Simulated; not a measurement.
# Sb (P2_1/m): scan of the energy under strain

The task is a scan of the energy under strain, for Sb (P2_1/m).

Program: an electronic-structure code, driven from Python. Level of theory: DFT PBEsol, plane waves, PAW. These are calculated values, not measurements.

## (1) The system

The structure is monoclinic, space group P2_1/m (No. 11). The conventional cell has a = 3.122 Å, b = 4.348 Å, c = 4.406 Å, α = 90.00°, β = 90.51°, γ = 90.00°. Around Sb (site symmetry m) lie 6 Sb at 3.04 to 3.15 Å.

No structure file is read: the coordinates are typed or built in the script.

## (2) Script

The input, strain_sb.py:

```python
'''A uniaxial strain scan of Sb.'''

import argparse
import warnings

import dft as az
import numpy as np

parser = argparse.ArgumentParser(description='A uniaxial strain scan of Sb.')
parser.add_argument('--width-ev', type=float, required=True, help='smearing width (eV)')
parser.add_argument('--cutoff-ev', type=float, required=True, help='plane-wave cutoff (eV)')
parser.add_argument('--kgrid', type=int, nargs=3, default=[11, 8, 8], help='k-point sampling')
args = parser.parse_args()

VECTORS = np.array([
    [3.122402, 0.0, 0.0],
    [0.0, 4.347518, 0.0],
    [-0.038915, 0.0, 4.405852],
])
SITES = [
    ('Sb', [0.988611, 0.75, 0.758834]),
    ('Sb', [0.011389, 0.25, 0.241166]),
]


def on_lattice(cell):
    crystal = az.Crystal(lattice=az.Lattice.of(cell))
    for symbol, position in SITES:
        crystal = crystal.atom(symbol, position)
    return crystal


def main() -> None:
    warnings.simplefilter('ignore', az.DeckWarning)

    # clamped ions: the fractional positions stay as typed
    values = np.linspace(-0.05, 0.05, 5)
    energies = []
    for d in values:
        strain = np.diag([0, 0, d])
        cell = VECTORS @ (np.eye(3) + strain)
        model = (
            on_lattice(cell).calculation()
            .functional(az.Functional.PBESOL)
            .pseudopotentials('paw')
            .occupations(az.OccupationsMethod.COLD, width=args.width_ev)
            .basis(args.cutoff_ev)
            .kpoints(*args.kgrid)
            .stress()
        )
        r = model.run(threads=1, pin='off').report
        energies.append(r['free_energy_ev'] / len(SITES))
        s = r['stress_gpa']
        print(f'd = {d:+.4f}  stress xx yy zz xy (GPa, compression positive): {s[0][0]:8.3f} {s[1][1]:8.3f} {s[2][2]:8.3f} {s[0][1]:8.3f}')
    energies = np.array(energies)

    for value, e in zip(values, energies):
        print(f'strain {value:7.3f}   E - Emin = {1000 * (e - energies.min()):9.3f} meV/atom')
    np.savetxt('strain.csv', np.column_stack([values, energies]), fmt='%.6f', delimiter=',', header='strain,energy_eV_per_atom')
    curvature = 2 * np.polyfit(values, energies, 3)[1]
    volume = abs(np.linalg.det(VECTORS)) / len(SITES)
    print(f'd2E/dd2 over the volume: {curvature / volume * 160.21766:.1f} GPa')


if __name__ == '__main__':
    main()
```

## (3) The input behind the calls

The package turns the script's settings into the engine's input (first run):

```yaml
crystal:
  lattice:
    - [3.122402, 0.0, 0.0]
    - [0.0, 4.347518, 0.0]
    - [-0.038915, 0.0, 4.1855594]
  atoms:
    - { symbol: Sb, position: [0.988611, 0.75, 0.758834] }
    - { symbol: Sb, position: [0.011389, 0.25, 0.241166] }
basis:
  ecutwfc: 520.0
kpoints:
  mp_grid:
    grid: [11, 8, 8]
hamiltonian:
  xc: pbesol
  pseudopotentials:
    kind: paw
scf:
  occupations:
    method: cold
    width: 0.15
output:
  stress: true
```

## (4) Launch

The run is started by

```sh
$ python strain_sb.py --width-ev 0.15 --cutoff-ev 520.0
```

The log of the run:

```text
d = -0.0500  stress xx yy zz xy (GPa, compression positive):   -1.609    1.746    2.415    0.000
d = -0.0250  stress xx yy zz xy (GPa, compression positive):   -1.945   -0.236   -0.183    0.000
d = +0.0000  stress xx yy zz xy (GPa, compression positive):   -2.759   -1.757   -1.895    0.000
d = +0.0250  stress xx yy zz xy (GPa, compression positive):   -3.182   -3.024   -3.907    0.000
d = +0.0500  stress xx yy zz xy (GPa, compression positive):   -4.027   -3.973   -5.259    0.000
strain  -0.050   E - Emin =     4.792 meV/atom
strain  -0.025   E - Emin =     0.000 meV/atom
strain   0.000   E - Emin =     4.893 meV/atom
strain   0.025   E - Emin =    18.513 meV/atom
strain   0.050   E - Emin =    40.039 meV/atom
d2E/dd2 over the volume: 75.1 GPa
```

Wall time 96 s (1 thread of Arm Neoverse V1, shared host); peak memory 0.6 GiB.

File strain.csv afterwards:

```csv
# strain,energy_eV_per_atom
-0.050000,-6408.037660
-0.025000,-6408.042452
0.000000,-6408.037559
0.025000,-6408.023939
0.050000,-6408.002413
```

## (5) What changed from run to run

The engine's inputs for some of the other runs:

Run 2, against run 1:

```diff
@@ -5 +5 @@
-    - [-0.038915, 0.0, 4.1855594]
+    - [-0.038915, 0.0, 4.2957057]
```

Run 3, against run 1:

```diff
@@ -5 +5 @@
-    - [-0.038915, 0.0, 4.1855594]
+    - [-0.038915, 0.0, 4.405852]
```

Run 5, against run 1:

```diff
@@ -5 +5 @@
-    - [-0.038915, 0.0, 4.1855594]
+    - [-0.038915, 0.0, 4.626144600000001]
```

## (6) What each run gave

One row for each of the 5 runs:

```
run  strain  energy from run 2 (meV/atom)  pressure (GPa)  SCF cycles  CPU time (s)
  1  -0.050                          4.79            0.85           8            20
  2  -0.025                          0.00           -0.79           8            19
  3   0.000                          4.89           -2.14           6            17
  4   0.025                         18.51           -3.37           8            20
  5   0.050                         40.04           -4.42           7            18
```

Energies are free energies F = E - TS of the smeared occupations. 

## (7) Results

| quantity | value |
| --- | --- |
| curvature under the strain | 75.1 GPa |
| runs compared | 5 |
| range of energy | 40.04 meV/atom |
| lowest point, strain | -0.025 |

Against the unstrained cell the energy per atom changes by -0.10 meV at one end of the scan and +35.15 meV at the other, and its second derivative over the volume is 75.1 GPa. The curvature belongs to this strain pattern and to the cell's stress; it equals a single elastic constant only for simple patterns. In a metal a curvature from energy changes of a few meV or less hangs on mesh and smearing, in size and even in sign. This isn't the structure that Sb takes at ambient conditions. The ions keep their fractional positions (clamped ions). 
